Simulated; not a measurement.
# Co2Ge: other elements on the same sites

Aim: put other elements on the sites of Co2Ge (Co → Rh, Ge → C), relax each crystal within the symmetry of the start, and see how size, gap and stability follow.

Method: DFT PBE, scalar-relativistic, plane waves, PAW.

4 further runs of the same task are left out: 2 that didn't finish, 2 set aside as unsound or not needed.

### 1 Starting point

It takes space group P6_3/mmc (No. 194, hexagonal). Conventional cell: a = 3.999 Å, b = 3.999 Å, c = 5.008 Å, α = 90.00°, β = 90.00°, γ = 120.00°. Around Co (site symmetry -6m2) lie 5 Ge at 2.31 to 2.50 Å and 6 Co at 2.63 Å. Co (site symmetry -3m) is surrounded by 8 Co at 2.50 to 2.63 Å and 6 Ge at 2.63 Å. Ge (site symmetry -6m2) is surrounded by 11 Co at 2.31 to 2.63 Å.

Coordinates:

```
Co Ge
1.0
     3.99926    0.00000    0.00000
    -1.99963    3.46347    0.00000
     0.00000    0.00000    5.00799
Co Ge
4 2
Direct
  0.66667 0.33333 0.25000
  0.00000 0.00000 0.50000
  0.00000 0.00000 0.00000
  0.33333 0.66667 0.75000
  0.33333 0.66667 0.25000
  0.66667 0.33333 0.75000
```

It goes back to an entry of the Materials Project.

This cell was relaxed beforehand with the same method: volume 11.56 Å³/atom, gap on the mesh none (metal).

### 2 Swap Co → Rh, Ge → C

The start of Rh2C: fractional positions of relaxed Co2Ge, cell scaled by 0.978, a guess from tabulated radii.

### 3 Probe: one point at the start (Rh2C)

Input file input.yaml:

```yaml
crystal:
  lattice:
    - [3.9131416363, 0.0, 0.0]
    - [-1.9565708181, 3.3888800656, 0.0]
    - [0.0, 0.0, 4.9001406551]
  atoms:
    - { symbol: Rh, position: [0.6666666667, 0.3333333333, 0.25] }
    - { symbol: Rh, position: [0.0, 0.0, 0.5] }
    - { symbol: Rh, position: [0.0, 0.0, 0.0] }
    - { symbol: Rh, position: [0.3333333333, 0.6666666667, 0.75] }
    - { symbol: C, position: [0.3333333333, 0.6666666667, 0.25] }
    - { symbol: C, position: [0.6666666667, 0.3333333333, 0.75] }
basis:
  ecutwfc: 420
kpoints:
  mp_grid: { grid: [6, 6, 4] }
hamiltonian:
  xc: pbe
scf:
  occupations: { method: gaussian, width: 0.1 }
output:
  forces: true
  stress: true
  eigenvalues: true
```

Run with:

```sh
$ dft run input.yaml --threads 1 --pin off --max-ram 2560MiB --backend cpu --events-out ev --progress --plain --runs-dir out
```

Output, shortened:

```text
[...]
SCF converged after 6 iterations
Free energy (F): -26106.275228 eV
[...]
E sigma→0 (E₀):  -26106.264964 eV
Entropy (-TS):   -0.020528 eV (-3.421 meV/atom)
Fermi energy:    21.891174 eV
[...]
--- Forces (eV/Å), atoms counted from 1 ---
  atom   1  Rh     0.00000000    -0.00000000     0.00000000
  atom   2  Rh     0.00000000    -0.00000000    -0.00000000
  atom   3  Rh     0.00000000     0.00000000     0.00000000
  atom   4  Rh    -0.00000000     0.00000000    -0.00000000
  atom   5  C     -0.00000000    -0.00000000     0.00000000
  atom   6  C     -0.00000000     0.00000000    -0.00000000
[...]
--- Stress (GPa, compression-positive) ---
       10.143639       0.000000      -0.000000
        0.000000      10.143639      -0.000000
       -0.000000      -0.000000      36.053714
  P = ⅓ Tr σ = 18.7803 GPa (187.803 kbar)
--- Band table (eV; the first three rows and the last of 21) ---
[...]
```

Run time: 3.5 s. Hardware: 1 thread of Arm Neoverse V1, shared host; peak memory 0.33 GiB.

From the probe: pressure 18.8 GPa, largest force 0.00 eV/Å, gap on this mesh none (metal). Stress or forces are large, so a loose relaxation on a coarse mesh comes first.

(Part 1 of 3 ends here.)
